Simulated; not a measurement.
# Zr: stress in a strained cell

Aim: deform Zr (equal xx and yy strain of -2 %) and compute stress, forces and field gradients with LAPW, PAW and all-electron datasets made for the crystal.

Computed with an electronic-structure code (DFT PBE, scalar-relativistic, unless a step's input says otherwise).

### 1 The system as given

It takes space group P6_3/mmc (No. 194, hexagonal). The conventional cell has a = 3.232 Å, b = 3.232 Å, c = 5.147 Å, α = 90.00°, β = 90.00°, γ = 120.00°. Around Zr (site symmetry -6m2) lie 12 Zr at 3.18 to 3.23 Å.

Structure file:

```
CELL_PARAMETERS angstrom
3.23200 0.00000 0.00000
-1.61600 2.79899 0.00000
0.00000 0.00000 5.14700
ATOMIC_POSITIONS crystal
Zr 0.33333 0.66667 0.25000
Zr 0.66667 0.33333 0.75000
```

Atoms are numbered in the order of the input: Zr1, Zr2.

### 2 After the deformation

Space group P6_3/mmc before, P6_3/mmc after.

### 3 LAPW, all electrons

input.yaml

```yaml
crystal:
  lattice:
    - [3.167358258, 0.0, 0.0]
    - [-1.583679129, 2.7430127143, 0.0]
    - [0.0, 0.0, 5.147]
  atoms:
    - { symbol: Zr, position: [0.3333333333, 0.6666666667, 0.25] }
    - { symbol: Zr, position: [0.6666666667, 0.3333333333, 0.75] }
kpoints:
  mp_grid: { grid: [13, 13, 7] }
  band_path:
    path:
      - [0.0, 0.0, 0.0]
      - [0.5, 0.0, 0.0]
      - [0.3333333333, 0.3333333333, 0.0]
      - [0.0, 0.0, 0.0]
      - [0.0, 0.0, 0.5]
      - [0.5, 0.0, 0.5]
      - [0.3333333333, 0.3333333333, 0.5]
      - [0.0, 0.0, 0.5]
      - [0.5, 0.0, 0.5]
    npoints: 5
scf:
  occupations: { method: fermi_dirac, width: 0.08 }
hamiltonian:
  xc: pbe
  pseudopotentials: { kind: all_electron, lapw: { basis_error: 0.001 } }
output:
  forces: true
  stress: true
  eigenvalues: true
```

Command:

```bash
$ dft run input.yaml --threads 1 --pin off --max-ram 3072MiB --backend cpu --events-out ev --progress --plain --runs-dir out
```

The log of the run, shortened:

```text
LAPW: plane waves up to 6.809 Å⁻¹, error target 1.0e-3 eV per atom; small_component_spin mean_spin; Zr in spheres of 1.579 Å, 22 of its electrons in bands, Dirac shells []
[...]
Pseudopotentials: kind: all_electron
Pseudopotential: Zr, LAPW, valence charge 22, Koelling and Harmon's equation, gaussian nucleus
Functional definition: PBE
[...]
Crystal: 2 atoms, lattice volume = 44.718 Å³
Basis set: ecut = 176.63876182315997 eV, 245 PW (Γ), exchange–correlation at level 2
Bands: 27, of which v1, the nominal top of the filled ones, is band 22 counted from 1 (21 counted from 0)
Symmetry: 24 space group operations
Space group: P63/mmc (ITA 194), of the structure as read, at distance tolerance 3.5e-5 Å
k-points: 84 of 1183
[...]
SCF iter   1: F=—  HF=-195854.375205 eV  |F-HF|=—  |Δ(HF+E_count)|=         —  Δρ=1.86e-2  dr2=1.39e-1  ethr=3.12e-4  ⟨swp⟩=2.7  Hψ=15151  notcnv=0
[...]
the basis was enlarged: its passes take 570.7 KiB over the memory plan, 1 of 1 planned eigensolver slots
[...]
SCF iter   8: F=-195854.215239 eV  HF=-195854.215239 eV  |F-HF|=5.70e-9  |Δ(HF+E_count)|=   2.34e-8  Δρ=8.51e-6  dr2=3.44e-8  ethr=6.76e-10  ⟨swp⟩=2.1  Hψ=7068  notcnv=0
[...]
NSCF: frozen V_eff on 41 k-points
SCF converged after 8 iterations
Free energy (F): -195854.215239 eV
[...]
E sigma→0 (E₀):  -195854.193050 eV
Entropy (-TS):   -0.044378 eV (-22.189 meV/atom)
Fermi energy:    16.493170 eV
[...]
--- Forces (eV/Å), atoms counted from 1 ---
  atom   1  Zr    -0.00000000     0.00000000     0.00000000
  atom   2  Zr    -0.00000000     0.00000000     0.00000000
[...]
--- Stress (GPa, compression-positive) ---
        4.792697      -0.000000       0.000000
        0.000000       4.792697       0.000000
        0.000000       0.000000       3.934875
  P = ⅓ Tr σ = 4.5068 GPa (45.068 kbar)
--- Band table (eV; the first three rows and the last of 84) ---
[...]
```

Wall time 18 s (1 thread of Arm Neoverse V2, shared host); peak memory 0.37 GiB.

Result: pressure 4.51 GPa; no gap.

### 4 PAW on the default files

input.yaml

```yaml
crystal:
  lattice:
    - [3.167358258, 0.0, 0.0]
    - [-1.583679129, 2.7430127143, 0.0]
    - [0.0, 0.0, 5.147]
  atoms:
    - { symbol: Zr, position: [0.3333333333, 0.6666666667, 0.25] }
    - { symbol: Zr, position: [0.6666666667, 0.3333333333, 0.75] }
kpoints:
  mp_grid: { grid: [13, 13, 7] }
scf:
  occupations: { method: fermi_dirac, width: 0.08 }
hamiltonian:
  xc: pbe
  pseudopotentials: { kind: paw }
output:
  forces: true
  stress: true
  eigenvalues: true
  efg: { contact_densities: true }
```

Command:

```bash
$ dft run input.yaml --threads 1 --pin off --max-ram 3072MiB --backend cpu --events-out ev --progress --plain --runs-dir out
```

The log of the run, shortened:

```text
Zr: output.efg is read without spin–orbit coupling, which moves field gradients at and beside such atoms by some per cent and up to a factor of two; PAW files take it under magnetization.noncollinear and magnetization.spin_orbit
[...]
Pseudopotentials: kind: paw
Pseudopotential: Zr, paw, valence charge 12, recommended cutoff 420 eV (normal)
Functional definition: PBE
[...]
Crystal: 2 atoms, lattice volume = 44.718 Å³
Basis set: ecut = 420 eV, 881 PW (Γ), exchange–correlation on 48×48×72 points (8 copies of the dense FFT grid, shifted against one another)
Bands: 16, of which v1, the nominal top of the filled ones, is band 12 counted from 1 (11 counted from 0)
Symmetry: 24 space group operations
Space group: P63/mmc (ITA 194), of the structure as read, at distance tolerance 3.5e-5 Å
k-points: 84 of 1183
[...]
  atom   1  Zr     0.00000000    -0.00000000     0.00000000
  atom   2  Zr     0.00000000    -0.00000000     0.00000000
[...]
--- Stress (GPa, compression-positive) ---
        4.764896       0.000000       0.000000
       -0.000000       4.764896       0.000000
        0.000000       0.000000       3.911698
  P = ⅓ Tr σ = 4.4805 GPa (44.805 kbar)
--- PAW observables at the nuclei: V_zz in 10²¹ V/m², potentials from the cell's mean, atoms counted from 1 ---
  atom   1  Zr V_zz =    +3.378539   η = 0.0000   by run symmetry: allowed
            electrostatic potential = -5929.150708 V   contact ρ = 490538.928208 e/Å³
  atom   2  Zr V_zz =    +3.378539   η = 0.0000   by run symmetry: allowed
            electrostatic potential = -5929.150708 V   contact ρ = 490538.928208 e/Å³
--- Band table (eV; the first three rows and the last of 84) ---
  k-point 0: bands = ["-34.0632", "-33.8934", "-12.6446", "-11.6607", "-11.6607", "-11.5431", "-11.5169", "-11.5169", "8.9581", "11.5292", "15.5265", "15.5760", "15.5760", "15.8430", "16.2610", "16.2610"]
[...]
```

It took 4.3 s on 1 thread of Arm Neoverse V2, shared host; peak memory 0.38 GiB.

This run gives: pressure 4.48 GPa; no gap; Vzz Zr1 3.38 (η = 0.00) (10²¹ V/m²).

### 5 All-electron PAW on datasets made for the crystal

input.yaml, as its differences from that of step 4:

```diff
@@ -14,3 +14,3 @@
   xc: pbe
-  pseudopotentials: { kind: paw }
+  pseudopotentials: { kind: all_electron, datasets: crystal }
 output:
```

Command:

```bash
$ dft run input.yaml --threads 1 --pin off --max-ram 3072MiB --backend cpu --events-out ev --progress --plain --runs-dir out
```

The log of the run, shortened:

```text
[...]
band count auto-derived: 21 (N_el = 24.0; filled up to band 12; 16 by the electrons, moments and atoms)
Zr: output.efg is read without spin–orbit coupling, which moves field gradients at and beside such atoms by some per cent and up to a factor of two; PAW files take it under magnetization.noncollinear and magnetization.spin_orbit
[...]
Pseudopotentials: kind: all_electron
Pseudopotential: Zr, paw, valence charge 12, recommended cutoff 240 eV (normal), Koelling and Harmon's equation, gaussian nucleus
Functional definition: PBE
[...]
Crystal: 2 atoms, lattice volume = 44.718 Å³
Basis set: ecut = 240 eV, 379 PW (Γ), exchange–correlation on 36×36×54 points (8 copies of the dense FFT grid, shifted against one another)
Bands: 21, of which v1, the nominal top of the filled ones, is band 12 counted from 1 (11 counted from 0)
Symmetry: 24 space group operations
[...]
  atom   1  Zr    -0.00000000     0.00000000     0.00000000
  atom   2  Zr    -0.00000000     0.00000000     0.00000000
[...]
--- Stress (GPa, compression-positive) ---
        4.792278      -0.000000       0.000000
        0.000000       4.792278       0.000000
        0.000000       0.000000       3.934529
  P = ⅓ Tr σ = 4.5064 GPa (45.064 kbar)
--- PAW observables at the nuclei: V_zz in 10²¹ V/m², potentials from the cell's mean, atoms counted from 1 ---
  atom   1  Zr V_zz =    +3.372250   η = 0.0000   by run symmetry: allowed
            electrostatic potential = -5929.126997 V   contact ρ = 490605.726477 e/Å³
  atom   2  Zr V_zz =    +3.372250   η = 0.0000   by run symmetry: allowed
            electrostatic potential = -5929.126997 V   contact ρ = 490605.726477 e/Å³
--- Band table (eV; the first three rows and the last of 84) ---
  k-point 0: bands = ["-32.2244", "-32.0546", "-10.8056", "-9.8225", "-9.8225", "-9.7042", "-9.6787", "-9.6787", "10.7974", "13.3692", "17.3660", "17.4152", "17.4152", "17.6817", "18.1002", "18.1002", "18.8763", "18.8763", "21.1696"]
[...]
```

It took 8.7 s on 1 thread of Arm Neoverse V2, shared host; peak memory 0.4 GiB.

This run gives: pressure 4.51 GPa; no gap; Vzz Zr1 3.37 (η = 0.00) (10²¹ V/m²).

### 6 Side by side

Stress (GPa, compression positive):

```csv
method,xx,yy,zz,yz,xz,xy
LAPW,4.79,4.79,3.93,0.00,0.00,0.00
PAW,4.76,4.76,3.91,0.00,0.00,0.00
crystal datasets,4.79,4.79,3.93,0.00,0.00,0.00
```

| method | pressure (GPa) | Vzz Zr1 (10²¹ V/m²) | SCF cycles, all passes |
| --- | --- | --- | --- |
| LAPW | 4.51 | – | 8 |
| PAW | 4.48 | 3.38 | 6 |
| crystal datasets | 4.51 | 3.37 | 8 |

### 7 Summary of results

| quantity | value |
| --- | --- |
| pressure | LAPW 4.51, PAW 4.48, crystal datasets 4.51 GPa |
| largest shear or deviatoric stress (LAPW) | 0.57 GPa |

What this shows: The largest part of the stress beyond the pressure is 0.57 GPa in size, in the zz component; the atoms are carried along and not relaxed. No run of the undeformed cell stands beside it, so the pressure holds what the given cell had before the change. PAW: stress within 0.03 GPa of LAPW. Crystal datasets: stress within 0.01 GPa of LAPW.
